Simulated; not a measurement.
# CdH4OSSi: a spread of methods and bases, part 2 of 2

Gaussian basis; the settings change from run to run. The steps go on from the part before.

## Step 6: HSE06/def2-TZVPD

Options: coordinates scaled by 0.92, D4 dispersion.

File in.yaml:

```yaml
crystal:
  periodic: [false, false, false]
  atoms:
    - {symbol: Si, position_ang: [0.096292, 1.650690, -0.235597]}
    - {symbol: O, position_ang: [0.560584, 0.447730, 0.515710]}
    - {symbol: Cd, position_ang: [0.348655, -1.341062, 0.400623]}
    - {symbol: S, position_ang: [0.197351, -3.462106, 0.330880]}
    - {symbol: H, position_ang: [-0.376943, 1.327819, -1.487235]}
    - {symbol: H, position_ang: [-0.919846, 2.291074, 0.428102]}
    - {symbol: H, position_ang: [1.128404, 2.537907, -0.393572]}
    - {symbol: H, position_ang: [-1.034478, -3.452043, 0.441079]}
basis:
  gaussian: {orbitals: def2-TZVPD}
hamiltonian: {xc: {name: HSE06}, dispersion: d4}
```

On the command line:

```
$ dft run in.yaml --threads 4 --pin off --events-out ev --progress --plain --max-ram 10444MiB
```

Standard output:

```text
Functional definition: HSE06
  name "HSE06"
  cite "Heyd, Scuseria & Ernzerhof, J. Chem. Phys. 118, 8207 (2003) doi:10.1063/1.1564060"
  cite "Krukau, Vydrov, Izmaylov & Scuseria, J. Chem. Phys. 125, 224106 (2006) doi:10.1063/1.2404663"
  cite "Heyd & Scuseria, J. Chem. Phys. 120, 7274 (2004) doi:10.1063/1.1668634"
  cite "Ernzerhof & Perdew, J. Chem. Phys. 109, 3313 (1998) doi:10.1063/1.476928"
  cite "Perdew, Burke & Ernzerhof, Phys. Rev. Lett. 77, 3865 (1996) doi:10.1103/PhysRevLett.77.3865"
  parent pbe
  parameter a = 0.25
  parameter omega = 0.11/bohr
  # The whole range is PBE's own exchange, as in plane waves. The composition of these papers is wPBEh.
  exchange = pbe_x - a*pbe_x_sr(omega) + a*exact_x_sr(omega)
  correlation = pbe_c
1419 factors; their error is unknown
145 factors; integrals over basis functions are off by at most 7.6e-6 eV
mean field evaluation 1: about -25373.9358 eV, gradient 6.8e1 eV
mean field evaluation 2: about -25333.6096 eV, gradient 1.5e2 eV
mean field evaluation 4: about -25381.6883 eV, gradient 1.4e1 eV
mean field evaluation 8: about -25382.1503 eV, gradient 3.1e-1 eV
mean field evaluation 16: about -25382.1504 eV, gradient 5.0e-5 eV
mean field -25382.15039210 eV, -932.7768222702 hartree, gradient 5.0e-5 eV, S^2 0.000000; 0 other end points of the search recorded, 0 dependent functions left out
reference -25382.15045480 eV, -932.7768245745 hartree; 31, 31 occupied and 174, 174 virtual orbitals, 1419 factors
Total energy: -25382.30397344 eV, -932.7824662802 hartree
```

It took 3.1 s on 4 threads of Arm Neoverse V2, shared host; peak memory 0.45 GiB.

## Step 7: revPBE/def2-TZVPD

Options: atoms shaken by 0.15 Å.

File in.yaml:

```yaml
crystal:
  periodic: [false, false, false]
  atoms:
    - {symbol: Si, position_ang: [0.289366, 1.580250, -0.604094]}
    - {symbol: O, position_ang: [0.560450, 0.270202, 0.716459]}
    - {symbol: Cd, position_ang: [0.495127, -1.453834, 0.476095]}
    - {symbol: S, position_ang: [0.166488, -3.852826, 0.581458]}
    - {symbol: H, position_ang: [-0.364457, 1.383886, -1.537168]}
    - {symbol: H, position_ang: [-1.083799, 2.521946, 0.448477]}
    - {symbol: H, position_ang: [1.117377, 2.750530, -0.374035]}
    - {symbol: H, position_ang: [-1.207410, -4.084707, 0.293772]}
basis:
  gaussian: {orbitals: def2-TZVPD}
hamiltonian: {xc: {name: revPBE}}
output: {forces: true}
```

Launched as before.

Standard output:

```text
Functional definition: revPBE
  name "revPBE"
  cite "Zhang & Yang, Phys. Rev. Lett. 80, 890 (1998) doi:10.1103/PhysRevLett.80.890"
  cite "Perdew, Burke & Ernzerhof, Phys. Rev. Lett. 77, 3865 (1996) doi:10.1103/PhysRevLett.77.3865"
  parameter kappa = 1.245
  parameter beta = 0.06672455060314922
  exchange = pbe_x(kappa = kappa, mu = beta*pi^2/3)
  correlation = pbe_c(beta = beta)
1325 factors; their error is unknown
mean field evaluation 1: about -25374.8707 eV, gradient 7.7e1 eV
mean field evaluation 2: about -25250.8196 eV, gradient 2.1e2 eV
mean field evaluation 4: about -25384.4358 eV, gradient 2.6e1 eV
mean field evaluation 8: about -25386.0585 eV, gradient 2.4e-1 eV
mean field evaluation 16: about -25386.0446 eV, gradient 2.5e-3 eV
mean field -25386.04462351 eV, -932.9199326351 hartree, gradient 1.1e-5 eV, S^2 0.000000; 0 other end points of the search recorded, 0 dependent functions left out
the calculation of the forces begins
reference -25386.04470748 eV, -932.9199357208 hartree; 31, 31 occupied and 174, 174 virtual orbitals, 1325 factors
Total energy: -25386.04470748 eV, -932.9199357208 hartree
Atom 0 at     0.289366     1.580250    -0.604094 Å, force     3.978390     1.999804    15.734624 eV/Å
Atom 1 at     0.560450     0.270202     0.716459 Å, force     0.378789     9.849284    -2.069820 eV/Å
Atom 2 at     0.495127    -1.453834     0.476095 Å, force    -0.979280    -8.757542    -0.803232 eV/Å
Atom 3 at     0.166488    -3.852826     0.581458 Å, force    -0.800589     0.025584    -0.291591 eV/Å
Atom 4 at    -0.364457     1.383886    -1.537168 Å, force    -6.545206    -2.670583   -10.690174 eV/Å
Atom 5 at    -1.083799     2.521946     0.448477 Å, force     1.597781    -1.250433    -1.593557 eV/Å
Atom 6 at     1.117377     2.750530    -0.374035 Å, force     1.056682     0.122937    -0.520917 eV/Å
Atom 7 at    -1.207410    -4.084707     0.293772 Å, force     1.313433     0.680948     0.234667 eV/Å
Dipole moment:     0.185521     0.147063    -0.491715 e Å
```

Run time: 2.6 s. Hardware: 4 threads of Arm Neoverse V2, shared host; peak memory 0.27 GiB.

Largest force 16.353 eV/Å, dipole 2.62 D.

## Step 8: B97/def2-SVP

This run has atoms shaken by 0.15 Å, a grid of angular degree 47.

File in.yaml:

```yaml
crystal:
  periodic: [false, false, false]
  atoms:
    - {symbol: Si, position_ang: [0.053726, 2.010832, 0.059989]}
    - {symbol: O, position_ang: [0.506884, 0.525120, 0.633079]}
    - {symbol: Cd, position_ang: [0.216953, -1.417610, 0.485794]}
    - {symbol: S, position_ang: [0.515171, -3.569478, 0.548939]}
    - {symbol: H, position_ang: [-0.352023, 1.168761, -1.686557]}
    - {symbol: H, position_ang: [-1.081333, 2.524171, 0.457497]}
    - {symbol: H, position_ang: [1.213375, 2.898204, -0.570165]}
    - {symbol: H, position_ang: [-1.003618, -3.566531, 0.302120]}
basis:
  gaussian: {orbitals: def2-SVP, final_grid: {core_spheres: 20, valence_spheres: 16, degree: 47}}
hamiltonian: {xc: {name: B97}}
```

The command is unchanged.

Standard output:

```text
Functional definition: B97
  name "B97"
  cite "Becke, J. Chem. Phys. 107, 8554 (1997) doi:10.1063/1.475007"
  parameter cx = 0.1943
  parameter cx0 = 0.8094
  parameter cx1 = 0.5073
  parameter cx2 = 0.7481
  parameter css0 = 0.1737
  parameter css1 = 2.3487
  parameter css2 = -2.4868
  parameter cos0 = 0.9454
  parameter cos1 = 0.7471
  parameter cos2 = -4.5961
  exchange = spin_sum(e_x_unif_s*poly(b97_u_x, cx0, cx1, cx2)) + cx*exact_x
  correlation = spin_sum(e_c_pw_same_spin*poly(b97_u_same, css0, css1, css2))
      + integral(e_c_pw_opposite_spin*poly(b97_u_opposite, cos0, cos1, cos2))
987 factors; integrals over basis functions are off by at most 1.1e-3 eV
mean field evaluation 1: about -25371.1069 eV, gradient 5.9e1 eV
mean field evaluation 2: about -25316.2035 eV, gradient 1.6e2 eV
mean field evaluation 4: about -25377.3596 eV, gradient 1.3e1 eV
mean field evaluation 8: about -25377.9213 eV, gradient 7.0e-1 eV
mean field evaluation 16: about -25377.9230 eV, gradient 2.7e-4 eV
mean field -25377.92300501 eV, -932.6214686602 hartree, gradient 8.0e-6 eV, S^2 0.000000; 0 other end points of the search recorded, 0 dependent functions left out
reference -25377.92303350 eV, -932.6214697071 hartree; 31, 31 occupied and 70, 70 virtual orbitals, 987 factors
Total energy: -25377.92303350 eV, -932.6214697071 hartree
```

Wall time 2.2 s (4 threads of Arm Neoverse V2, shared host).

## Step 9: PBE0/def2-mTZVP

Set apart from the defaults: charge +1, multiplicity 2, D3(BJ) dispersion, high accuracy.

File in.yaml:

```yaml
crystal:
  periodic: [false, false, false]
  atoms:
    - {symbol: Si, position_ang: [0.104666, 1.794228, -0.256084]}
    - {symbol: O, position_ang: [0.609330, 0.486663, 0.560554]}
    - {symbol: Cd, position_ang: [0.378973, -1.457676, 0.435460]}
    - {symbol: S, position_ang: [0.214512, -3.763158, 0.359652]}
    - {symbol: H, position_ang: [-0.409720, 1.443282, -1.616560]}
    - {symbol: H, position_ang: [-0.999833, 2.490298, 0.465329]}
    - {symbol: H, position_ang: [1.226526, 2.758595, -0.427795]}
    - {symbol: H, position_ang: [-1.124433, -3.752221, 0.479434]}
basis:
  gaussian: {orbitals: def2-mTZVP}
total_charge: 1
magnetization: {spin_polarized: true, initial_magnetization: 1}
hamiltonian: {xc: {name: PBE0}, dispersion: d3bj}
accuracy: high
```

The command is unchanged.

Standard output:

```text
Functional definition: PBE0
  name "PBE0"
  cite "Adamo & Barone, J. Chem. Phys. 110, 6158 (1999) doi:10.1063/1.478522"
  cite "Perdew, Burke & Ernzerhof, Phys. Rev. Lett. 77, 3865 (1996) doi:10.1103/PhysRevLett.77.3865"
  parent pbe
  parameter a = 0.25
  parameter kappa = 0.804
  parameter beta = 0.06672455060314922
  exchange = (1 - a)*pbe_x(kappa = kappa, mu = beta*pi^2/3) + a*exact_x
  correlation = pbe_c(beta = beta)
2291 factors; integrals over basis functions are off by at most 1.6e-8 eV
mean field evaluation 1: about -25358.7391 eV, gradient 6.4e1 eV
mean field evaluation 2: about -25140.1358 eV, gradient 1.5e2 eV
mean field evaluation 4: about -25367.5478 eV, gradient 3.0e1 eV
mean field evaluation 8: about -25373.7500 eV, gradient 2.4e0 eV
mean field evaluation 16: about -25374.0437 eV, gradient 8.6e-2 eV
mean field evaluation 32: about -25374.0448 eV, gradient 2.6e-4 eV
mean field evaluation 64: about -25372.7951 eV, gradient 1.0e1 eV
mean field -25374.04478265 eV, -932.4789466172 hartree, gradient 6.6e-8 eV, S^2 0.759208; 6 other end points of the search recorded, 0 dependent functions left out
reference -25374.04478623 eV, -932.4789467488 hartree; 31, 30 occupied and 82, 83 virtual orbitals, 2291 factors
Total energy: -25374.20295365 eV, -932.4847592940 hartree
```

It took 20 s on 4 threads of Arm Neoverse V2, shared host; peak memory 0.73 GiB.

⟨S²⟩ 0.759.

## Step 10: PBEsol/def2-TZVPP

This run has high accuracy.

Changes to in.yaml since step 9:

```diff
@@ -12,6 +12,4 @@
 basis:
-  gaussian: {orbitals: def2-mTZVP}
-total_charge: 1
-magnetization: {spin_polarized: true, initial_magnetization: 1}
-hamiltonian: {xc: {name: PBE0}, dispersion: d3bj}
+  gaussian: {orbitals: def2-TZVPP}
+hamiltonian: {xc: {name: PBEsol}}
 accuracy: high
```

Launched as before.

Standard output:

```text
Functional definition: PBEsol
  name "PBEsol"
  cite "Perdew et al., Phys. Rev. Lett. 100, 136406 (2008) doi:10.1103/PhysRevLett.100.136406"
  cite "Perdew, Burke & Ernzerhof, Phys. Rev. Lett. 77, 3865 (1996) doi:10.1103/PhysRevLett.77.3865"
  parent pbesol
  exchange = pbesol_x
  correlation = pbesol_c
3841 factors; integrals over basis functions are off by at most 4.2e-8 eV
mean field evaluation 1: about -25327.7312 eV, gradient 7.6e1 eV
mean field evaluation 2: about -25185.8018 eV, gradient 2.2e2 eV
mean field evaluation 4: about -25336.3722 eV, gradient 2.9e1 eV
mean field evaluation 8: about -25338.3296 eV, gradient 6.2e-1 eV
mean field evaluation 16: about -25338.3209 eV, gradient 1.3e-3 eV
mean field -25338.32093141 eV, -931.1661192986 hartree, gradient 2.9e-8 eV, S^2 0.000000; 0 other end points of the search recorded, 0 dependent functions left out
reference -25338.32093572 eV, -931.1661194568 hartree; 31, 31 occupied and 196, 196 virtual orbitals, 3841 factors
Total energy: -25338.32093572 eV, -931.1661194568 hartree
```

It took 9 s on 4 threads of Arm Neoverse V2, shared host; peak memory 1.1 GiB.

## Step 11: All runs side by side

| level | charge | multiplicity | geometry | functions | energy (eV) | time |
| --- | --- | --- | --- | --- | --- | --- |
| r2SCAN0/def2-TZVP | -1 | 2 | relaxed | 169 | -25391.603 | 36 s |
| PBE0-DH/def2-SVP | 0 | 1 | relaxed | 101 | -25370.794 | 1.9 s |
| revPBE/def2-TZVP | 0 | 1 | scaled | 169 | -25385.669 | 2 s |
| LC-wPBE/def2-SVP | 1 | 2 | relaxed | 101 | -25367.391 | 2.9 s |
| HSE06/def2-TZVPD | 0 | 1 | scaled | 205 | -25382.304 | 3.1 s |
| revPBE/def2-TZVPD | 0 | 1 | shaken | 205 | -25386.045 | 2.6 s |
| B97/def2-SVP | 0 | 1 | shaken | 101 | -25377.923 | 2.2 s |
| PBE0/def2-mTZVP | 1 | 2 | relaxed | 113 | -25374.203 | 20 s |
| PBEsol/def2-TZVPP | 0 | 1 | relaxed | 227 | -25338.321 | 9 s |

## Step 12: Results

This closing draws on all 2 parts.

| quantity | value |
| --- | --- |
| runs | 9 |
| quickest | PBE0-DH/def2-SVP, 1.9 s |
| slowest | r2SCAN0/def2-TZVP, 36 s |
| spread of total energies, same state and geometry | 32.5 eV |

Run time spans a factor of 19, from PBE0-DH/def2-SVP to r2SCAN0/def2-TZVP. The jobs differ in tasks and options as well as level. The totals spread over 32 eV; they can't be compared across methods or bases.
